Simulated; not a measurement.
# CH₅BBrN: one molecule under many settings

How do the results and run time of CH₅BBrN respond when the settings are drawn wide?

Computed with an electronic-structure code, Gaussian basis. Level: the settings change from run to run.

**1. The relaxed structure**

An earlier PBE0-D4 in a triple-zeta def2 set relaxation fixed the geometry.

SMILES `CB(N)Br`, 9 atoms, charge 0, spin multiplicity 1.

Atoms are counted from 1 here; the program's logs count them from 0.

Bond lengths: C1–B2 1.561 Å, C1–H5 1.094 Å, C1–H6 1.093 Å, C1–H7 1.094 Å, B2–N3 1.386 Å, B2–Br4 1.953 Å, N3–H8 1.005 Å, N3–H9 1.006 Å. Angles: B2–C1–H5 110.5°, B2–C1–H6 113.0°, B2–C1–H7 110.5°, H5–C1–H6 108.2°, H5–C1–H7 106.1°, H6–C1–H7 108.3°, C1–B2–N3 124.4°, C1–B2–Br4 119.0°, N3–B2–Br4 116.7°, B2–N3–H8 123.3°, B2–N3–H9 122.1°, H8–N3–H9 114.6°.

**2. HF/aug-cc-pVTZ**

Set apart from the defaults: atoms shaken by 0.08 Å, density fitting with def2-universal-jkfit, a point charge of 1.00 e beside it.

Input file in.yaml:

```yaml
crystal:
  periodic: [false, false, false]
  atoms:
    - {symbol: C, position_ang: [0.127476, 1.003487, -0.781583]}
    - {symbol: B, position_ang: [-0.281590, -0.425570, -0.074326]}
    - {symbol: N, position_ang: [0.232577, -0.903978, 1.144365]}
    - {symbol: Br, position_ang: [-1.467342, -1.525996, -1.157615]}
    - {symbol: H, position_ang: [0.816299, 0.696291, -1.683198]}
    - {symbol: H, position_ang: [0.896232, 1.349376, -0.140561]}
    - {symbol: H, position_ang: [-0.631271, 1.573514, -0.998511]}
    - {symbol: H, position_ang: [-0.209598, -1.730874, 1.630506]}
    - {symbol: H, position_ang: [0.465091, -0.184184, 1.699725]}
basis:
  gaussian: {orbitals: aug-cc-pVTZ, fitting: {mean_field: def2-universal-jkfit}, point_charges: [{charge: 1.00, position_ang: [4.097, -0.470, -0.850]}]}
hamiltonian: {xc: {name: HF}}
```

Started as:

```sh
$ dft run in.yaml --threads 4 --pin off --events-out ev --progress --plain --max-ram 10444MiB
```

Output:

```text
Functional definition: HF
  name "HF"
  cite "Fock, Z. Phys. 61, 126 (1930) doi:10.1007/BF01340294"
  parent pbe
  exchange = exact_x
  correlation = 0
583 factors; integrals over basis functions are off by at most 9.7e-1 eV
mean field evaluation 1: about -73262.3332 eV, gradient 4.2e1 eV
mean field evaluation 2: about -73265.5424 eV, gradient 2.0e1 eV
mean field evaluation 4: about -73266.4078 eV, gradient 1.1e0 eV
mean field -73266.41321683 eV, -2692.4910239600 hartree, gradient 1.6e-5 eV, S^2 0.000000; 0 other end points of the search recorded, 0 dependent functions left out
reference -73266.41321683 eV, -2692.4910239600 hartree; 29, 29 occupied and 283, 283 virtual orbitals, 583 factors
Total energy: -73266.41321683 eV, -2692.4910239600 hartree
```

It took 1.4 s on 4 threads of AMD EPYC 7B13, shared host; peak memory 0.53 GiB.

**3. wB97X/cc-pVTZ-DK**

This run has atoms shaken by 0.08 Å, finite nuclei, a point charge of -1.00 e beside it.

Input file in.yaml:

```yaml
crystal:
  periodic: [false, false, false]
  atoms:
    - {symbol: C, position_ang: [0.259960, 0.950617, -0.726934]}
    - {symbol: B, position_ang: [-0.295153, -0.529530, -0.002955]}
    - {symbol: N, position_ang: [0.111485, -0.820169, 1.167205]}
    - {symbol: Br, position_ang: [-1.354569, -1.538903, -1.086911]}
    - {symbol: H, position_ang: [0.879193, 0.669814, -1.648590]}
    - {symbol: H, position_ang: [0.812506, 1.543371, 0.018613]}
    - {symbol: H, position_ang: [-0.604752, 1.635527, -0.839187]}
    - {symbol: H, position_ang: [-0.306492, -1.853647, 1.615852]}
    - {symbol: H, position_ang: [0.741715, -0.332361, 1.890688]}
basis:
  gaussian: {orbitals: cc-pVTZ-DK, nuclear_model: gaussian, point_charges: [{charge: -1.00, position_ang: [5.646, 0.603, -0.598]}]}
hamiltonian: {xc: {name: wB97X}}
```

Same command.

Output, cut to the lines that bear on the results:

```text
Functional definition: wB97X
  name "wB97X"
  cite "Chai & Head-Gordon, J. Chem. Phys. 128, 084106 (2008) doi:10.1063/1.2834918"
  cite "Becke, J. Chem. Phys. 107, 8554 (1997) doi:10.1063/1.475007"
[...]
  # The coefficients of nought are those of the uniform gas.
[...]
      + exact_x_lr(omega)
[...]
      + integral(e_c_pw_opposite_spin*poly(b97_u_opposite, 1, cos1, cos2, cos3, cos4))
1245 factors; their error is unknown
261 factors; integrals over basis functions are off by at most 1.2e-5 eV
[...]
mean field -74209.35061170 eV, -2727.1433340755 hartree, gradient 2.9e-5 eV, S^2 0.000000; 0 other end points of the search recorded, 0 dependent functions left out
reference -74209.35058106 eV, -2727.1433329497 hartree; 29, 29 occupied and 174, 174 virtual orbitals, 1245 factors
Total energy: -74209.35058106 eV, -2727.1433329497 hartree
Relativity: scalar
```

Run time: 4.1 s. Hardware: 4 threads of AMD EPYC 7B13, shared host; peak memory 0.5 GiB.

**4. B2PLYP/def2-TZVPP**

This run has charge +1, multiplicity 2, density fitting with cc-pVTZ-jkfit, a point charge of 1.00 e beside it, high accuracy.

Input file in.yaml:

```yaml
crystal:
  periodic: [false, false, false]
  atoms:
    - {symbol: C, position_ang: [0.221617, 0.949879, -0.700877]}
    - {symbol: B, position_ang: [-0.246679, -0.408224, -0.089370]}
    - {symbol: N, position_ang: [0.074016, -0.843978, 1.187016]}
    - {symbol: Br, position_ang: [-1.359250, -1.597148, -1.167315]}
    - {symbol: H, position_ang: [0.799097, 0.779410, -1.613912]}
    - {symbol: H, position_ang: [0.834531, 1.538243, -0.013129]}
    - {symbol: H, position_ang: [-0.640397, 1.555171, -0.995144]}
    - {symbol: H, position_ang: [-0.236483, -1.722726, 1.564110]}
    - {symbol: H, position_ang: [0.641948, -0.297026, 1.811620]}
basis:
  gaussian: {orbitals: def2-TZVPP, fitting: {mean_field: cc-pVTZ-jkfit}, point_charges: [{charge: 1.00, position_ang: [4.156, 0.600, 0.830]}]}
total_charge: 1
magnetization: {spin_polarized: true, initial_magnetization: 1}
hamiltonian: {xc: {name: B2PLYP}}
accuracy: high
output: {forces: true}
```

Same command.

Output, cut to the lines that bear on the results:

```text
Functional definition: B2PLYP
  name "B2PLYP"
  cite "Grimme, J. Chem. Phys. 124, 034108 (2006) doi:10.1063/1.2148954"
  cite "Becke, Phys. Rev. A 38, 3098 (1988) doi:10.1103/PhysRevA.38.3098"
  cite "Lee, Yang & Parr, Phys. Rev. B 37, 785 (1988) doi:10.1103/PhysRevB.37.785"
[...]
594 factors; integrals over basis functions are off by at most 6.6e-1 eV
[...]
mean field -73302.48175497 eV, -2693.8165182883 hartree, gradient 7.1e-8 eV, S^2 0.754970; 3 other end points of the search recorded, 0 dependent functions left out
12 core orbitals not correlated: weight in the atoms' cores, before any rotation towards them, 1.000 or more for the frozen orbitals, at most 0.000 for the correlated occupied ones
reference -73302.48178043 eV, -2693.8165192241 hartree; 17, 16 occupied and 182, 183 virtual orbitals, 594 factors
second order -23.88947028 eV of doubles, -0.00000000 eV of singles
[...]
Total energy: -73308.93193741 eV, -2694.0535581209 hartree
Atom 0 at     0.221617     0.949879    -0.700877 Å, force    -0.241442    -0.041619    -0.944204 eV/Å
Atom 1 at    -0.246679    -0.408224    -0.089370 Å, force     0.893421     0.588264     1.725942 eV/Å
Atom 2 at     0.074016    -0.843978     1.187016 Å, force    -0.251941    -0.325012    -0.867080 eV/Å
Atom 3 at    -1.359250    -1.597148    -1.167315 Å, force    -0.481294    -0.285949    -0.596082 eV/Å
Atom 4 at     0.799097     0.779410    -1.613912 Å, force    -0.059530     0.106531    -0.024402 eV/Å
Atom 5 at     0.834531     1.538243    -0.013129 Å, force    -0.232542    -0.207174     0.170279 eV/Å
Atom 6 at    -0.640397     1.555171    -0.995144 Å, force     0.140071     0.087690     0.037048 eV/Å
Atom 7 at    -0.236483    -1.722726     1.564110 Å, force     0.052558    -0.050186     0.361524 eV/Å
Atom 8 at     0.641948    -0.297026     1.811620 Å, force    -0.239995     0.049451     0.109622 eV/Å
Dipole moment:    -0.096198    -0.052868     0.233704 e Å
```

It took 38 s on 4 threads of AMD EPYC 7B13, shared host; peak memory 0.99 GiB.

Largest force 2.031 eV/Å, ⟨S²⟩ 0.755.

**5. SVWN5/ANO-RCC-VTZP**

Options: high accuracy.

in.yaml: that of step 4 with these lines changed.

```diff
@@ -13,7 +13,4 @@
 basis:
-  gaussian: {orbitals: def2-TZVPP, fitting: {mean_field: cc-pVTZ-jkfit}, point_charges: [{charge: 1.00, position_ang: [4.156, 0.600, 0.830]}]}
-total_charge: 1
-magnetization: {spin_polarized: true, initial_magnetization: 1}
-hamiltonian: {xc: {name: B2PLYP}}
+  gaussian: {orbitals: ANO-RCC-VTZP}
+hamiltonian: {xc: {name: SVWN5}}
 accuracy: high
-output: {forces: true}
```

Same command.

Output:

```text
Functional definition: SVWN5
  name "SVWN5"
  cite "Dirac, Proc. Camb. Phil. Soc. 26, 376 (1930) doi:10.1017/S0305004100016108"
  cite "Slater, Phys. Rev. 81, 385 (1951) doi:10.1103/PhysRev.81.385"
  cite "Vosko, Wilk & Nusair, Can. J. Phys. 58, 1200 (1980) doi:10.1139/p80-159"
  exchange = slater_x
  correlation = vwn5_c
3836 factors; integrals over basis functions are off by at most 4.4e-9 eV
mean field evaluation 1: about -74062.1083 eV, gradient 9.2e1 eV
mean field evaluation 2: about -74018.0373 eV, gradient 1.5e2 eV
mean field evaluation 4: about -74078.7208 eV, gradient 1.8e1 eV
mean field evaluation 8: about -74079.4594 eV, gradient 3.1e-1 eV
mean field evaluation 16: about -74079.4597 eV, gradient 1.1e-5 eV
mean field -74079.45969315 eV, -2722.3699308621 hartree, gradient 4.8e-8 eV, S^2 0.000000; 0 other end points of the search recorded, 0 dependent functions left out
reference -74079.45969964 eV, -2722.3699311005 hartree; 29, 29 occupied and 174, 174 virtual orbitals, 3836 factors
Total energy: -74079.45969964 eV, -2722.3699311005 hartree
Relativity: scalar
```

It took 36 s on 4 threads of AMD EPYC 7B13, shared host; peak memory 1.2 GiB.

**6. PBE0-DH/aug-cc-pVDZ**

Set apart from the defaults: charge +1, multiplicity 2.

in.yaml: that of step 5 with these lines changed.

```diff
@@ -13,4 +13,6 @@
 basis:
-  gaussian: {orbitals: ANO-RCC-VTZP}
-hamiltonian: {xc: {name: SVWN5}}
-accuracy: high
+  gaussian: {orbitals: aug-cc-pVDZ}
+total_charge: 1
+magnetization: {spin_polarized: true, initial_magnetization: 1}
+hamiltonian: {xc: {name: PBE0-DH}}
+output: {forces: true}
```

Launched as before.

Output, cut to the lines that bear on the results:

```text
Functional definition: PBE0-DH
  name "PBE0-DH"
  cite "Brémond & Adamo, J. Chem. Phys. 135, 024106 (2011) doi:10.1063/1.3604569"
  cite "Perdew, Burke & Ernzerhof, Phys. Rev. Lett. 77, 3865 (1996) doi:10.1103/PhysRevLett.77.3865"
[...]
1508 factors; integrals over basis functions are off by at most 7.8e-4 eV
[...]
mean field -73306.16348332 eV, -2693.9518193096 hartree, gradient 2.0e-6 eV, S^2 0.788982; 7 other end points of the search recorded, 0 dependent functions left out
12 core orbitals not correlated: weight in the atoms' cores, before any rotation towards them, 1.000 or more for the frozen orbitals, at most 0.000 for the correlated occupied ones
reference -73306.16351732 eV, -2693.9518205593 hartree; 17, 16 occupied and 121, 122 virtual orbitals, 1508 factors
second order -18.11968667 eV of doubles, -0.00000000 eV of singles
[...]
Total energy: -73308.42847816 eV, -2694.0350563347 hartree
Atom 0 at     0.221617     0.949879    -0.700877 Å, force    -0.185012    -0.493456     0.190999 eV/Å
Atom 1 at    -0.246679    -0.408224    -0.089370 Å, force     0.250947     1.618308    -1.432255 eV/Å
Atom 2 at     0.074016    -0.843978     1.187016 Å, force    -0.275236    -0.879984     0.459361 eV/Å
Atom 3 at    -1.359250    -1.597148    -1.167315 Å, force     0.032735    -0.204877     0.328944 eV/Å
Atom 4 at     0.799097     0.779410    -1.613912 Å, force     0.076311    -0.007790    -0.118665 eV/Å
Atom 5 at     0.834531     1.538243    -0.013129 Å, force     0.025091     0.004458     0.052159 eV/Å
Atom 6 at    -0.640397     1.555171    -0.995144 Å, force    -0.101511     0.088401    -0.041879 eV/Å
Atom 7 at    -0.236483    -1.722726     1.564110 Å, force    -0.101037    -0.419180     0.288541 eV/Å
Atom 8 at     0.641948    -0.297026     1.811620 Å, force     0.277711     0.294119     0.272793 eV/Å
Dipole moment:     0.417511     0.117079     0.812149 e Å
```

It took 29 s on 4 threads of AMD EPYC 7B13, shared host; peak memory 0.93 GiB.

Largest force 2.176 eV/Å, ⟨S²⟩ 0.789.

(Continued in part 2 of 2.)
